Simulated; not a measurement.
**CH5InSn: one molecule under many settings**

Aim: run CH5InSn under a spread of inputs, and see what each costs and gives.

Computed with an electronic-structure code, Gaussian basis. Level: the settings change from run to run.

### Step 1. The relaxed structure

An earlier PBE0-D4 in a triple-zeta def2 set relaxation fixed the geometry. In, Sn take a core potential in def2 sets; no spin-orbit term is included.

8 atoms, charge 0, spin multiplicity 1.

Atoms are counted from 1 here; the program's logs count them from 0.

Bond lengths: C1–In2 2.151 Å, C1–Sn3 2.234 Å, C1–H4 1.091 Å, C1–H5 1.090 Å, In2–Sn3 2.732 Å, In2–H6 1.702 Å, Sn3–H7 1.716 Å, Sn3–H8 1.716 Å. Angles: In2–C1–Sn3 77.1°, In2–C1–H4 115.8°, In2–C1–H5 115.7°, Sn3–C1–H4 117.4°, Sn3–C1–H5 117.3°, H4–C1–H5 110.2°, C1–In2–Sn3 52.8°, C1–In2–H6 155.0°, Sn3–In2–H6 152.1°, C1–Sn3–In2 50.1°, C1–Sn3–H7 109.4°, C1–Sn3–H8 109.4°, In2–Sn3–H7 126.0°, In2–Sn3–H8 125.9°, H7–Sn3–H8 107.6°.

### Step 2. HF/def2-mTZVP

Input file in.yaml:

```yaml
crystal:
  periodic: [false, false, false]
  atoms:
    - {symbol: C, position_ang: [-0.705165, 0.243441, -0.703915]}
    - {symbol: In, position_ang: [0.113765, 1.507838, 0.831710]}
    - {symbol: Sn, position_ang: [0.736933, -1.106500, 0.339343]}
    - {symbol: H, position_ang: [-1.766759, 0.011440, -0.612327]}
    - {symbol: H, position_ang: [-0.469710, 0.531575, -1.728959]}
    - {symbol: H, position_ang: [0.287803, 2.956850, 1.707683]}
    - {symbol: H, position_ang: [1.904453, -1.671441, -0.783492]}
    - {symbol: H, position_ang: [-0.101320, -2.473213, 0.949967]}
basis:
  gaussian: {orbitals: def2-mTZVP}
hamiltonian: {xc: {name: HF}}
```

Started as:

```sh
$ dft run in.yaml --threads 2 --pin off --events-out ev --progress --plain --max-ram 4352MiB
```

Output:

```text
Functional definition: HF
  name "HF"
  cite "Fock, Z. Phys. 61, 126 (1930) doi:10.1007/BF01340294"
  parent pbe
  exchange = exact_x
  correlation = 0
1223 factors; integrals over basis functions are off by at most 1.1e-3 eV
mean field evaluation 1: about -12057.3703 eV, gradient 3.5e1 eV
mean field evaluation 2: about -12057.5072 eV, gradient 3.5e1 eV
mean field evaluation 4: about -12061.2555 eV, gradient 3.2e0 eV
mean field evaluation 8: about -12061.3335 eV, gradient 2.5e-1 eV
mean field -12061.33400578 eV, -443.2458492465 hartree, gradient 3.6e-5 eV, S^2 0.000000; 0 other end points of the search recorded, 0 dependent functions left out
reference -12061.33400578 eV, -443.2458492465 hartree; 27, 27 occupied and 79, 79 virtual orbitals, 1223 factors
Total energy: -12061.33400578 eV, -443.2458492465 hartree
```

Wall time 1.4 s (2 threads of Arm Neoverse V1, shared host).

### Step 3. B2GP-PLYP/def2-SVP

This run has charge +1, multiplicity 2.

Changes to in.yaml since step 2:

```diff
@@ -12,3 +12,5 @@
 basis:
-  gaussian: {orbitals: def2-mTZVP}
-hamiltonian: {xc: {name: HF}}
+  gaussian: {orbitals: def2-SVP}
+total_charge: 1
+magnetization: {spin_polarized: true, initial_magnetization: 1}
+hamiltonian: {xc: {name: B2GP-PLYP}}
```

The command is unchanged.

Output:

```text
Functional definition: B2GP-PLYP
  name "B2GP-PLYP"
  cite "Karton, Tarnopolsky, Lamère, Schatz & Martin, J. Phys. Chem. A 112, 12868 (2008) doi:10.1021/jp801805p"
  cite "Becke, Phys. Rev. A 38, 3098 (1988) doi:10.1103/PhysRevA.38.3098"
  cite "Lee, Yang & Parr, Phys. Rev. B 37, 785 (1988) doi:10.1103/PhysRevB.37.785"
  parameter a = 0.65
  parameter c = 0.36
  exchange = (1 - a)*b88_x + a*exact_x
  correlation = (1 - c)*lyp_c + c*(mp2_os + mp2_ss)
1088 factors; integrals over basis functions are off by at most 5.2e-4 eV
mean field evaluation 1: about -12078.6165 eV, gradient 4.1e1 eV
mean field evaluation 2: about -12078.6248 eV, gradient 4.1e1 eV
mean field evaluation 4: about -12088.3107 eV, gradient 3.4e0 eV
mean field evaluation 8: about -12088.4379 eV, gradient 1.9e-1 eV
mean field evaluation 16: about -12088.4401 eV, gradient 3.5e-3 eV
mean field evaluation 32: about -12088.2286 eV, gradient 1.5e0 eV
mean field -12088.44009781 eV, -444.2419797556 hartree, gradient 6.2e-6 eV, S^2 0.759255; 2 other end points of the search recorded, 0 dependent functions left out
9 core orbitals not correlated: weight in the atoms' cores, before any rotation towards them, 1.000 or more for the frozen orbitals, at most 0.000 for the correlated occupied ones
reference -12088.44023005 eV, -444.2419846153 hartree; 18, 17 occupied and 64, 65 virtual orbitals, 1088 factors
second order -10.44139285 eV of doubles, -0.00000000 eV of singles
Total energy: -12092.19913148 eV, -444.3801216948 hartree
```

Wall time 6.5 s (2 threads of Arm Neoverse V1, shared host).

⟨S²⟩ 0.759.

### Step 4. B3LYP/def2-SVP

Options: atoms shaken by 0.15 Å, a point charge of -1.00 e beside it.

Input file in.yaml:

```yaml
crystal:
  periodic: [false, false, false]
  atoms:
    - {symbol: C, position_ang: [-0.660843, 0.100470, -0.826156]}
    - {symbol: In, position_ang: [0.060654, 1.455384, 1.002051]}
    - {symbol: Sn, position_ang: [0.954387, -1.468758, 0.228236]}
    - {symbol: H, position_ang: [-1.825374, 0.365958, -0.505414]}
    - {symbol: H, position_ang: [-0.326277, 0.684429, -1.493776]}
    - {symbol: H, position_ang: [0.421262, 3.013913, 1.893890]}
    - {symbol: H, position_ang: [1.953169, -1.549410, -1.004561]}
    - {symbol: H, position_ang: [-0.049342, -2.200612, 1.087737]}
basis:
  gaussian: {orbitals: def2-SVP, point_charges: [{charge: -1.00, position_ang: [5.504, 0.673, 0.961]}]}
hamiltonian: {xc: {name: B3LYP}}
output: {forces: true}
```

Same command.

Output:

```text
Functional definition: B3LYP
  name "B3LYP"
  cite "Stephens, Devlin, Chabalowski & Frisch, J. Phys. Chem. 98, 11623 (1994) doi:10.1021/j100096a001"
  cite "Becke, Phys. Rev. A 38, 3098 (1988) doi:10.1103/PhysRevA.38.3098"
  cite "Lee, Yang & Parr, Phys. Rev. B 37, 785 (1988) doi:10.1103/PhysRevB.37.785"
  cite "Vosko, Wilk & Nusair, Can. J. Phys. 58, 1200 (1980) doi:10.1139/p80-159"
  parameter a0 = 0.2
  parameter ax = 0.72
  parameter ac = 0.81
  exchange = (1 - a0 - ax)*slater_x + ax*b88_x + a0*exact_x
  correlation = (1 - ac)*vwn_rpa_c + ac*lyp_c
1084 factors; integrals over basis functions are off by at most 1.1e-3 eV
mean field evaluation 1: about -12107.2035 eV, gradient 6.8e1 eV
mean field evaluation 2: about -12029.0007 eV, gradient 1.3e2 eV
mean field evaluation 4: about -12120.2826 eV, gradient 1.6e1 eV
mean field evaluation 8: about -12121.4752 eV, gradient 1.2e0 eV
mean field evaluation 16: about -12121.5390 eV, gradient 4.3e-4 eV
mean field -12121.53904368 eV, -445.4583435811 hartree, gradient 6.8e-5 eV, S^2 0.000000; 0 other end points of the search recorded, 0 dependent functions left out
the calculation of the forces begins
reference -12121.53932312 eV, -445.4583538501 hartree; 27, 27 occupied and 64, 64 virtual orbitals, 1084 factors
Total energy: -12121.53932312 eV, -445.4583538501 hartree
Atom 0 at    -0.660843     0.100470    -0.826156 Å, force    -4.809936    -3.477870     8.314034 eV/Å
Atom 1 at     0.060654     1.455384     1.002051 Å, force     1.099935    -0.812962    -0.702746 eV/Å
Atom 2 at     0.954387    -1.468758     0.228236 Å, force     0.431021     5.186460     0.001246 eV/Å
Atom 3 at    -1.825374     0.365958    -0.505414 Å, force     2.575492    -1.277814    -1.352190 eV/Å
Atom 4 at    -0.326277     0.684429    -1.493776 Å, force     2.541246     4.830714    -6.149873 eV/Å
Atom 5 at     0.421262     3.013913     1.893890 Å, force    -0.314416    -0.750049    -0.257661 eV/Å
Atom 6 at     1.953169    -1.549410    -1.004561 Å, force     1.055371    -0.807618    -1.482234 eV/Å
Atom 7 at    -0.049342    -2.200612     1.087737 Å, force    -2.567102    -2.894530     1.672223 eV/Å
Dipole moment:     0.257299     0.034357     0.090465 e Å
```

Run time: 3.2 s. Hardware: 2 threads of Arm Neoverse V1, shared host.

Largest force 10.215 eV/Å, dipole 1.32 D.

### Step 5. wB97X/STO-3G

Input file in.yaml:

```yaml
crystal:
  periodic: [false, false, false]
  atoms:
    - {symbol: C, position_ang: [-0.705165, 0.243441, -0.703915]}
    - {symbol: In, position_ang: [0.113765, 1.507838, 0.831710]}
    - {symbol: Sn, position_ang: [0.736933, -1.106500, 0.339343]}
    - {symbol: H, position_ang: [-1.766759, 0.011440, -0.612327]}
    - {symbol: H, position_ang: [-0.469710, 0.531575, -1.728959]}
    - {symbol: H, position_ang: [0.287803, 2.956850, 1.707683]}
    - {symbol: H, position_ang: [1.904453, -1.671441, -0.783492]}
    - {symbol: H, position_ang: [-0.101320, -2.473213, 0.949967]}
basis:
  gaussian: {orbitals: STO-3G}
hamiltonian: {xc: {name: wB97X}}
```

The command is unchanged.

Output:

```text
Functional definition: wB97X
  name "wB97X"
  cite "Chai & Head-Gordon, J. Chem. Phys. 128, 084106 (2008) doi:10.1063/1.2834918"
  cite "Becke, J. Chem. Phys. 107, 8554 (1997) doi:10.1063/1.475007"
  parameter omega = 0.3/bohr
  parameter cx = 0.157706
  parameter cx1 = 0.726479
  parameter cx2 = 1.04760
  parameter cx3 = -5.70635
  parameter cx4 = 13.2794
  parameter css1 = -4.33879
  parameter css2 = 18.2308
  parameter css3 = -31.7430
  parameter css4 = 17.2901
  parameter cos1 = 2.37031
  parameter cos2 = -11.3995
  parameter cos3 = 6.58405
  parameter cos4 = -3.78132
  # The coefficients of nought are those of the uniform gas.
  exchange = spin_sum(e_x_unif_sr(omega)*poly(b97_u_x, 1 - cx, cx1, cx2, cx3, cx4)) + cx*exact_x_sr(omega)
      + exact_x_lr(omega)
  correlation = spin_sum(e_c_pw_same_spin*poly(b97_u_same, 1, css1, css2, css3, css4))
      + integral(e_c_pw_opposite_spin*poly(b97_u_opposite, 1, cos1, cos2, cos3, cos4))
867 factors; integrals over basis functions are off by at most 6.1e-5 eV
177 factors; integrals over basis functions are off by at most 9.0e-7 eV
mean field evaluation 1: about -318129.7712 eV, gradient 1.5e1 eV
mean field evaluation 2: about -318130.6599 eV, gradient 9.3e0 eV
mean field evaluation 4: about -318130.9681 eV, gradient 4.5e-1 eV
mean field evaluation 8: about -318130.8199 eV, gradient 2.3e-2 eV
mean field -318130.81995117 eV, -11691.0919963908 hartree, gradient 6.5e-5 eV, S^2 0.000000; 0 other end points of the search recorded, 0 dependent functions left out
reference -318130.81992935 eV, -11691.0919955888 hartree; 55, 55 occupied and 9, 9 virtual orbitals, 867 factors
Total energy: -318130.81992935 eV, -11691.0919955888 hartree
```

It took 4 s on 2 threads of Arm Neoverse V1, shared host.

### Step 6. SPW92/def2-TZVPP

Changes to in.yaml since step 5:

```diff
@@ -12,3 +12,4 @@
 basis:
-  gaussian: {orbitals: STO-3G}
-hamiltonian: {xc: {name: wB97X}}
+  gaussian: {orbitals: def2-TZVPP}
+hamiltonian: {xc: {name: SPW92}}
+output: {forces: true}
```

The command is unchanged.

Output:

```text
Functional definition: SPW92
  name "SPW92"
  cite "Dirac, Proc. Camb. Phil. Soc. 26, 376 (1930) doi:10.1017/S0305004100016108"
  cite "Slater, Phys. Rev. 81, 385 (1951) doi:10.1103/PhysRev.81.385"
  cite "Perdew & Wang, Phys. Rev. B 45, 13244 (1992) doi:10.1103/PhysRevB.45.13244"
  exchange = slater_x
  correlation = pw_c
1251 factors; their error is unknown
mean field evaluation 1: about -12076.6814 eV, gradient 8.4e1 eV
mean field evaluation 2: about -11943.0879 eV, gradient 1.7e2 eV
mean field evaluation 4: about -12092.1065 eV, gradient 2.3e1 eV
mean field evaluation 8: about -12093.7262 eV, gradient 4.4e-1 eV
mean field evaluation 16: about -12093.7145 eV, gradient 9.6e-4 eV
mean field -12093.71451237 eV, -444.4358109153 hartree, gradient 5.6e-5 eV, S^2 0.000000; 0 other end points of the search recorded, 0 dependent functions left out
the calculation of the forces begins
reference -12093.71457065 eV, -444.4358130574 hartree; 27, 27 occupied and 174, 174 virtual orbitals, 1251 factors
Total energy: -12093.71457065 eV, -444.4358130574 hartree
Atom 0 at    -0.705165     0.243441    -0.703915 Å, force     0.344977     0.013254     0.406663 eV/Å
Atom 1 at     0.113765     1.507838     0.831710 Å, force    -0.067618    -0.285105    -0.208632 eV/Å
Atom 2 at     0.736933    -1.106500     0.339343 Å, force    -0.076274     0.280006     0.043179 eV/Å
Atom 3 at    -1.766759     0.011440    -0.612327 Å, force    -0.263561    -0.045963     0.052587 eV/Å
Atom 4 at    -0.469710     0.531575    -1.728959 Å, force     0.080669     0.090955    -0.245804 eV/Å
Atom 5 at     0.287803     2.956850     1.707683 Å, force     0.007242    -0.042374    -0.011727 eV/Å
Atom 6 at     1.904453    -1.671441    -0.783492 Å, force     0.004265     0.001040    -0.033104 eV/Å
Atom 7 at    -0.101320    -2.473213     0.949967 Å, force    -0.029700    -0.011812    -0.003162 eV/Å
Dipole moment:    -0.135893     0.413440     0.034141 e Å
```

It took 2.7 s on 2 threads of Arm Neoverse V1, shared host.

Largest force 0.533 eV/Å, dipole 2.10 D.

### Step 7. PBE-QIDH/def2-TZVPD

Options: multiplicity 3, relativity set to scalar.

Changes to in.yaml since step 6:

```diff
@@ -12,4 +12,5 @@
 basis:
-  gaussian: {orbitals: def2-TZVPP}
-hamiltonian: {xc: {name: SPW92}}
+  gaussian: {orbitals: def2-TZVPD}
+magnetization: {spin_polarized: true, initial_magnetization: 2}
+hamiltonian: {xc: {name: PBE-QIDH}, pseudopotentials: {relativity: scalar}}
 output: {forces: true}
```

Same command.

Output:

```text
Functional definition: PBE-QIDH
  name "PBE-QIDH"
  cite "Brémond, Sancho-García, Pérez-Jiménez & Adamo, J. Chem. Phys. 141, 031101 (2014) doi:10.1063/1.4890314"
  cite "Perdew, Burke & Ernzerhof, Phys. Rev. Lett. 77, 3865 (1996) doi:10.1103/PhysRevLett.77.3865"
  parameter a = 3^(-1/3)
  parameter c = 1/3
  exchange = (1 - a)*pbe_x + a*exact_x
  correlation = (1 - c)*pbe_c + c*(mp2_os + mp2_ss)
1634 factors; integrals over basis functions are off by at most 1.1e-3 eV
mean field evaluation 1: about -12093.9687 eV, gradient 3.1e1 eV
mean field evaluation 2: about -12093.9869 eV, gradient 3.1e1 eV
mean field evaluation 4: about -12099.3543 eV, gradient 3.0e0 eV
mean field evaluation 8: about -12099.5343 eV, gradient 7.5e-1 eV
mean field evaluation 16: about -12099.5966 eV, gradient 1.0e-1 eV
mean field evaluation 32: about -12100.1552 eV, gradient 9.8e-1 eV
mean field -12100.30153525 eV, -444.6778795417 hartree, gradient 2.0e-6 eV, S^2 2.016162; 4 other end points of the search recorded, 0 dependent functions left out
9 core orbitals not correlated: weight in the atoms' cores, before any rotation towards them, 1.000 or more for the frozen orbitals, at most 0.000 for the correlated occupied ones
reference -12100.30155731 eV, -444.6778803521 hartree; 19, 17 occupied and 166, 168 virtual orbitals, 1634 factors
second order -23.75330872 eV of doubles, -0.00000000 eV of singles
the calculation of the forces begins
Total energy: -12108.21932688 eV, -444.9688530171 hartree
Relativity: scalar
Atom 0 at    -0.705165     0.243441    -0.703915 Å, force     0.496202    -0.646518     0.267903 eV/Å
Atom 1 at     0.113765     1.507838     0.831710 Å, force    -0.664922     1.666064    -0.002429 eV/Å
Atom 2 at     0.736933    -1.106500     0.339343 Å, force    -1.136293    -0.723206    -1.644598 eV/Å
Atom 3 at    -1.766759     0.011440    -0.612327 Å, force     0.284845    -0.080584     0.506477 eV/Å
Atom 4 at    -0.469710     0.531575    -1.728959 Å, force     0.474457    -0.004311     0.339055 eV/Å
Atom 5 at     0.287803     2.956850     1.707683 Å, force     0.175967    -0.518447    -0.033902 eV/Å
Atom 6 at     1.904453    -1.671441    -0.783492 Å, force     0.134289     0.133579     0.328457 eV/Å
Atom 7 at    -0.101320    -2.473213     0.949967 Å, force     0.235456     0.173424     0.239038 eV/Å
Dipole moment:     0.035588    -0.238838    -0.069313 e Å
```

Wall time 75 s (2 threads of Arm Neoverse V1, shared host); peak memory 1.1 GiB.

Largest force 2.126 eV/Å, dipole 1.21 D, ⟨S²⟩ 2.016.

### Step 8. RPBE/STO-3G

Options: a point charge of 0.50 e beside it, D3(BJ) dispersion.

Changes to in.yaml since step 7:

```diff
@@ -12,5 +12,4 @@
 basis:
-  gaussian: {orbitals: def2-TZVPD}
-magnetization: {spin_polarized: true, initial_magnetization: 2}
-hamiltonian: {xc: {name: PBE-QIDH}, pseudopotentials: {relativity: scalar}}
+  gaussian: {orbitals: STO-3G, point_charges: [{charge: 0.50, position_ang: [5.439, 0.087, -0.278]}]}
+hamiltonian: {xc: {name: RPBE}, dispersion: d3bj}
 output: {forces: true}
```

Same command.

Output:

```text
Functional definition: RPBE
  name "RPBE"
  cite "Hammer, Hansen & Nørskov, Phys. Rev. B 59, 7413 (1999) doi:10.1103/PhysRevB.59.7413"
  cite "Perdew, Burke & Ernzerhof, Phys. Rev. Lett. 77, 3865 (1996) doi:10.1103/PhysRevLett.77.3865"
  parameter kappa = 0.804
  parameter beta = 0.06672455060314922
  exchange = rpbe_x(kappa = kappa, mu = beta*pi^2/3)
  correlation = pbe_c(beta = beta)
867 factors; integrals over basis functions are off by at most 6.1e-5 eV
mean field evaluation 1: about -318104.0371 eV, gradient 4.0e1 eV
mean field evaluation 2: about -318071.1424 eV, gradient 7.4e1 eV
mean field evaluation 4: about -318109.6818 eV, gradient 6.6e0 eV
mean field evaluation 8: about -318109.8279 eV, gradient 2.1e-1 eV
mean field evaluation 16: about -318109.8283 eV, gradient 2.4e-5 eV
mean field -318109.82828945 eV, -11690.3205670513 hartree, gradient 2.4e-5 eV, S^2 0.000000; 0 other end points of the search recorded, 0 dependent functions left out
the calculation of the forces begins
reference -318109.82831350 eV, -11690.3205679351 hartree; 55, 55 occupied and 9, 9 virtual orbitals, 867 factors
Total energy: -318111.29756272 eV, -11690.3745618481 hartree
Atom 0 at    -0.705165     0.243441    -0.703915 Å, force     1.600204     0.472437     2.046777 eV/Å
Atom 1 at     0.113765     1.507838     0.831710 Å, force    -0.036633    -1.014143    -0.394943 eV/Å
Atom 2 at     0.736933    -1.106500     0.339343 Å, force    -0.936805     1.119831    -0.481114 eV/Å
Atom 3 at    -1.766759     0.011440    -0.612327 Å, force    -0.438317    -0.178694    -0.026980 eV/Å
Atom 4 at    -0.469710     0.531575    -1.728959 Å, force     0.072766     0.031545    -0.480556 eV/Å
Atom 5 at     0.287803     2.956850     1.707683 Å, force    -0.139651    -1.795097    -1.036236 eV/Å
Atom 6 at     1.904453    -1.671441    -0.783492 Å, force    -0.694780     0.443987     0.731108 eV/Å
Atom 7 at    -0.101320    -2.473213     0.949967 Å, force     0.576181     0.953649    -0.350990 eV/Å
Dipole moment:    -0.049659     0.364261     0.218939 e Å
```

Wall time 2.2 s (2 threads of Arm Neoverse V1, shared host).

Largest force 2.641 eV/Å, dipole 2.06 D.

### Step 9. CAM-B3LYP/def2-SVP

This run has unrestricted orbitals, D4 dispersion, the search for lower states set to full.

Changes to in.yaml since step 8:

```diff
@@ -12,4 +12,5 @@
 basis:
-  gaussian: {orbitals: STO-3G, point_charges: [{charge: 0.50, position_ang: [5.439, 0.087, -0.278]}]}
-hamiltonian: {xc: {name: RPBE}, dispersion: d3bj}
-output: {forces: true}
+  gaussian: {orbitals: def2-SVP}
+magnetization: {spin_polarized: true, initial_magnetization: 0}
+hamiltonian: {xc: {name: CAM-B3LYP}, dispersion: d4}
+scf: {lower_state_search: full}
```

Launched as before.

Output:

```text
Functional definition: CAM-B3LYP
  name "CAM-B3LYP"
  cite "Yanai, Tew & Handy, Chem. Phys. Lett. 393, 51 (2004) doi:10.1016/j.cplett.2004.06.011"
  cite "Iikura, Tsuneda, Yanai & Hirao, J. Chem. Phys. 115, 3540 (2001) doi:10.1063/1.1383587"
  cite "Becke, Phys. Rev. A 38, 3098 (1988) doi:10.1103/PhysRevA.38.3098"
  cite "Lee, Yang & Parr, Phys. Rev. B 37, 785 (1988) doi:10.1103/PhysRevB.37.785"
  cite "Vosko, Wilk & Nusair, Can. J. Phys. 58, 1200 (1980) doi:10.1139/p80-159"
  parameter alpha = 0.19
  parameter beta = 0.46
  parameter omega = 0.33/bohr
  parameter ac = 0.81
  # Exact exchange under (alpha + beta erf(omega r))/r, Becke's under what is left of 1/r.
  exchange = (1 - alpha - beta)*b88_x + beta*b88_x_sr(omega) + alpha*exact_x + beta*exact_x_lr(omega)
  correlation = (1 - ac)*vwn5_c + ac*lyp_c
1088 factors; integrals over basis functions are off by at most 5.2e-4 eV
315 factors; integrals over basis functions are off by at most 7.4e-6 eV
mean field evaluation 1: about -12111.8998 eV, gradient 3.5e1 eV
mean field evaluation 2: about -12111.9629 eV, gradient 3.5e1 eV
mean field evaluation 4: about -12118.4305 eV, gradient 3.0e0 eV
mean field evaluation 8: about -12118.5160 eV, gradient 7.2e-2 eV
mean field evaluation 16: about -12118.5161 eV, gradient 5.6e-5 eV
mean field -12118.51611091 eV, -445.3472528507 hartree, gradient 5.6e-5 eV, S^2 0.000000; 1 other end points of the search recorded, 0 dependent functions left out
reference -12118.51624886 eV, -445.3472579202 hartree; 27, 27 occupied and 64, 64 virtual orbitals, 1088 factors
Total energy: -12118.66772423 eV, -445.3528245374 hartree
```

Wall time 6 s (2 threads of Arm Neoverse V1, shared host).

⟨S²⟩ 0.000.

### Step 10. The runs in one table

| level | charge | multiplicity | geometry | functions | energy (eV) | time |
| --- | --- | --- | --- | --- | --- | --- |
| HF/def2-mTZVP | 0 | 1 | relaxed | 106 | -12061.334 | 1.4 s |
| B2GP-PLYP/def2-SVP | 1 | 2 | relaxed | 91 | -12092.199 | 6.5 s |
| B3LYP/def2-SVP | 0 | 1 | shaken, point charge | 91 | -12121.539 | 3.2 s |
| wB97X/STO-3G | 0 | 1 | relaxed | 64 | -318130.820 | 4 s |
| SPW92/def2-TZVPP | 0 | 1 | relaxed | 201 | -12093.715 | 2.7 s |
| PBE-QIDH/def2-TZVPD | 0 | 3 | relaxed | 194 | -12108.219 | 75 s |
| RPBE/STO-3G | 0 | 1 | relaxed, point charge | 64 | -318111.298 | 2.2 s |
| CAM-B3LYP/def2-SVP | 0 | 1 | relaxed | 91 | -12118.668 | 6 s |

### Step 11. What came out

| quantity | value |
| --- | --- |
| runs | 8 |
| quickest | HF/def2-mTZVP, 1.4 s |
| slowest | PBE-QIDH/def2-TZVPD, 75 s |
| spread of total energies, same state and geometry | 306069.5 eV |

PBE-QIDH/def2-TZVPD took 51 times as long as HF/def2-mTZVP. The jobs differ in tasks and options as well as level. The totals spread over 306069 eV; they can't be compared across methods or bases. At the PBE0-D4/def2-TZVP geometry and in the same state, runs without warnings or point charges leave forces up to 0.53 eV/Å (SPW92/def2-TZVPP).
